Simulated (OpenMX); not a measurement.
Crystal: ZrIn3.

```xyz
4
Lattice="-2.1315 2.1315 4.9351 2.1315 -2.1315 4.9351 2.1315 2.1315 -4.9351" Properties=species:S:1:pos:R:3 pbc="T T T"
In    0.0000    0.0000    4.9351
In    0.0000    2.1315    2.4676
In    2.1315    0.0000    2.4676
Zr    0.0000    0.0000    0.0000
```

The cell comes from a database or a generator and needn't be the stable form of this composition.

| Property | Result |
| --- | --- |
| Program | OpenMX 3.8.5 |
| Task | single point |
| Functional | PBE |
| Potentials or basis | OpenMX 2013 PBE set, In7.0-s3p2d2, Zr7.0-s3p2d2, grid cutoff 500 Ry |
| k mesh | 9 × 9 × 9 |
| Occupations | fermi-dirac, width 0.05 eV |
| Spin | no spin polarisation |

On this cell: pressure 2.8 GPa; largest force 0.004 eV/Å; band gap on the k mesh none (metal or under the smearing width).

The same run follows on a disturbed copy (atoms moved at random, drawn with an rms of 0.05 Å):

```xyz
4
Lattice="-2.1315 2.1315 4.9351 2.1315 -2.1315 4.9351 2.1315 2.1315 -4.9351" Properties=species:S:1:pos:R:3 pbc="T T T"
In   -0.0358    0.0425    4.9435
In    0.0030    2.1584    2.4645
In    2.1201   -0.0360    2.4692
Zr    0.0100   -0.0121   -0.0027
```

Task: What changes?

Result: The energy (extrapolated to zero smearing) moves by +7.2 meV/atom; pressure 3.0 GPa; largest force 0.541 eV/Å; band gap on the k mesh none (metal or under the smearing width).

Forces on the atoms (eV/Å):
```
In   0.341 -0.417 -0.049
In  -0.069 -0.349  0.036
In   0.047  0.390  0.004
Zr  -0.316  0.360  0.001
```

Caveats: the basis of atomic orbitals isn't converged, which shifts pressures, moduli and gaps.

Of two timed runs behind this (PBE single point; inputs of 4 atoms), the shorter took 2.8 min of wall time and the longer 3 min, on one thread of Arm Neoverse V2. Launch command: `openmx ZrIn3.dat -nt 1 > ZrIn3.std`. The hosts were shared with other jobs.
